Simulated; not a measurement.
# Si: normal modes and further scans, part 2 of 2

The task, for Si: get the zone-centre phonons and freeze in mode 4 at growing amplitude.

DFT LDA, scalar-relativistic, plane waves, PAW.

### 11 At x = 0.113 Å

The input, input.yaml:

```yaml
crystal:
  lattice:
    - [-3.3012718576, 3.3012718576, 1.9083649472]
    - [3.3012718576, -3.3012718576, 1.9083649472]
    - [3.3012718576, 3.3012718576, -1.9083649472]
  atoms:
    - { symbol: Si, position: [0.1493678357, 0.1493678357, 0.3576866598] }
    - { symbol: Si, position: [0.7916811758, 0.7916811758, 0.6423133402] }
    - { symbol: Si, position: [0.2083188242, 0.8506321643, 0.0] }
    - { symbol: Si, position: [0.8506321643, 0.2083188242, 0.0] }
basis:
  ecutwfc: 420
kpoints:
  mp_grid: { grid: [10, 10, 10] }
hamiltonian:
  xc: lda
scf:
  occupations: { method: gaussian, width: 0.03 }
output:
  forces: true
  stress: true
  eigenvalues: true
```

Launch:

```
$ dft run input.yaml --threads 2 --pin off --max-ram 5120MiB --backend cpu --events-out ev --progress --plain --runs-dir out
```

Log, cut to the lines that bear on the results:

```text
Warning: RAYON_NUM_THREADS=2 ignored (pool sized by the plan → 2); use --threads N
[...]
Pseudopotentials: kind: paw
Pseudopotential: Si, paw, valence charge 4, recommended cutoff 420 eV (normal), Si.paw
Functional definition: SPW92
[...]
Crystal: 4 atoms, lattice volume = 83.192 Å³
Basis set: ecut = 420 eV, 1631 PW (Γ)
Bands: 12, of which v1, the nominal top of the filled ones, is band 8 counted from 1 (7 counted from 0)
Symmetry: 8 space group operations
Space group: I-42m (ITA 121), of the structure as read, at distance tolerance 4.4e-5 Å
k-points: 102 of 1000 (time reversal used)
[...]
SCF iter   1: F=—  HF=-2434.088239 eV  |F-HF|=—  |Δ(HF+E_count)|=         —  Δρ=3.49e-3  dr2=8.24e-3  ethr=1.77e-3  ⟨swp⟩=6.3  Hψ=9101  notcnv=0
[...]
SCF iter   6: F=-2434.086121 eV  HF=-2434.086121 eV  |F-HF|=4.97e-10  |Δ(HF+E_count)|=  7.22e-10  Δρ=1.77e-6  dr2=1.32e-9  ethr=2.94e-10  ⟨swp⟩=2.3  Hψ=4647  notcnv=0
[...]
SCF converged after 6 iterations
Free energy (F): -2434.086121 eV
[...]
E sigma→0 (E₀):  -2434.086120 eV
Entropy (-TS):   -0.000002 eV (-0.000 meV/atom)
Fermi energy:    5.981355 eV
[...]
--- Forces (eV/Å), atoms counted from 1 ---
  atom   1  Si    -0.08276948    -0.08276948     0.23860804
  atom   2  Si     0.08276948     0.08276948     0.23860804
  atom   3  Si     0.08276948    -0.08276948    -0.23860804
  atom   4  Si    -0.08276948     0.08276948    -0.23860804
[...]
--- Stress (GPa, compression-positive) ---
       -0.581038       0.000000       0.000000
       -0.000000      -0.581038      -0.000000
        0.000000      -0.000000      -0.225620
  P = ⅓ Tr σ = -0.4626 GPa (-4.626 kbar)
--- Band table (eV; the first three rows and the last of 102) ---
  k-point 0: bands = ["-6.3168", "-2.0220", "0.2652", "0.2652", "2.0582", "4.3535", "4.3535", "5.3667", "7.2559", "7.4033", "7.4033", "8.1220"]
[...]
```

Run time: 4.5 s. Hardware: 2 threads of Intel Xeon Platinum 8375C at 2.90GHz (Ice Lake), shared host; peak memory 0.46 GiB.

### 12 x = 0.037 Å

The input, input.yaml:

```yaml
crystal:
  lattice:
    - [-3.3012718576, 3.3012718576, 1.9083649472]
    - [3.3012718576, -3.3012718576, 1.9083649472]
    - [3.3012718576, 3.3012718576, -1.9083649472]
  atoms:
    - { symbol: Si, position: [0.1690181652, 0.1690181652, 0.3576866598] }
    - { symbol: Si, position: [0.8113315053, 0.8113315053, 0.6423133402] }
    - { symbol: Si, position: [0.1886684947, 0.8309818348, 0.0] }
    - { symbol: Si, position: [0.8309818348, 0.1886684947, 0.0] }
basis:
  ecutwfc: 420
kpoints:
  mp_grid: { grid: [10, 10, 10] }
hamiltonian:
  xc: lda
scf:
  occupations: { method: gaussian, width: 0.03 }
output:
  forces: true
  stress: true
  eigenvalues: true
```

Launch:

```
$ dft run input.yaml --threads 2 --pin off --max-ram 5120MiB --backend cpu --events-out ev --progress --plain --runs-dir out
```

Log, cut to the lines that bear on the results:

```text
Warning: RAYON_NUM_THREADS=2 ignored (pool sized by the plan → 2); use --threads N
[...]
Pseudopotentials: kind: paw
Pseudopotential: Si, paw, valence charge 4, recommended cutoff 420 eV (normal), Si.paw
Functional definition: SPW92
[...]
Crystal: 4 atoms, lattice volume = 83.192 Å³
Basis set: ecut = 420 eV, 1631 PW (Γ)
Bands: 12, of which v1, the nominal top of the filled ones, is band 8 counted from 1 (7 counted from 0)
Symmetry: 8 space group operations
Space group: I-42m (ITA 121), of the structure as read, at distance tolerance 4.4e-5 Å
k-points: 102 of 1000 (time reversal used)
[...]
SCF iter   1: F=—  HF=-2434.134222 eV  |F-HF|=—  |Δ(HF+E_count)|=         —  Δρ=3.50e-3  dr2=8.74e-3  ethr=1.77e-3  ⟨swp⟩=6.3  Hψ=9057  notcnv=0
[...]
SCF iter   6: F=-2434.131888 eV  HF=-2434.131888 eV  |F-HF|=3.51e-10  |Δ(HF+E_count)|=   2.75e-9  Δρ=1.59e-6  dr2=1.13e-9  ethr=3.02e-10  ⟨swp⟩=2.5  Hψ=4711  notcnv=0
[...]
SCF converged after 6 iterations
Free energy (F): -2434.131888 eV
[...]
E sigma→0 (E₀):  -2434.131888 eV
Fermi energy:    5.972528 eV
[...]
--- Forces (eV/Å), atoms counted from 1 ---
  atom   1  Si    -0.01308330    -0.01308330     0.07218986
  atom   2  Si     0.01308330     0.01308330     0.07218986
  atom   3  Si     0.01308330    -0.01308330    -0.07218986
  atom   4  Si    -0.01308330     0.01308330    -0.07218986
[...]
--- Stress (GPa, compression-positive) ---
       -0.036555      -0.000000       0.000000
       -0.000000      -0.036555      -0.000000
        0.000000      -0.000000      -0.048976
  P = ⅓ Tr σ = -0.0407 GPa (-0.407 kbar)
--- Band table (eV; the first three rows and the last of 102) ---
  k-point 0: bands = ["-6.3282", "-2.0143", "0.2375", "0.2375", "2.0233", "4.3576", "4.3576", "5.3091", "7.2431", "7.4228", "7.4228", "8.1247"]
[...]
```

Run time: 4.7 s. Hardware: 2 threads of Intel Xeon Platinum 8375C at 2.90GHz (Ice Lake), shared host; peak memory 0.46 GiB.

### 13 The scan collected

Collected from the runs (energy zero: the undisturbed cell):

| x (Å) | ΔE (meV/cell) | force along the mode (eV/Å) | pressure (GPa) | gap on the mesh (eV) |
| --- | --- | --- | --- | --- |
| -0.300 | 424.9 | 3.100 | -2.8 | 0.00 |
| -0.150 | 94.0 | 1.339 | -0.8 | 0.06 |
| 0.000 | 0.0 | 0.000 | 0.0 | 0.20 |
| 0.037 | 5.4 | -0.289 | 0.0 | 0.19 |
| 0.075 | 22.0 | -0.604 | -0.2 | 0.17 |
| 0.113 | 51.1 | -0.954 | -0.5 | 0.12 |
| 0.188 | 151.9 | -1.754 | -1.2 | 0.00 |
| 0.225 | 225.9 | -2.192 | -1.7 | 0.00 |
| 0.263 | 316.8 | -2.662 | -2.3 | 0.00 |

Not run, since symmetry makes them alike: 0.300 repeats -0.300, -0.225 repeats 0.225, 0.150 repeats -0.150, -0.075 repeats 0.075. Energy, pressure and gap are the same there.

### 14 Summary of results

This closing draws on all 2 parts.

| quantity | value |
| --- | --- |
| modes | 12 from 0 to 538 cm⁻¹ |
| harmonic wavenumber of the mode (frozen normal mode) | 135 cm⁻¹ |
| the same from the force at an amplitude of 0.037 Å (frozen normal mode) | 137 cm⁻¹ |

**Reading.** Normal modes: no mode of this cell is imaginary beyond 10 cm⁻¹; other wave vectors were not probed. Frozen normal mode: the force at the smallest amplitude gives 137 cm⁻¹ against 135 cm⁻¹ from the phonon run, so the curve is close to a parabola there. The undisturbed cell stays the lowest of the sampled points. The gap on the mesh, 0.20 eV at the start, reads zero at x = -0.300.
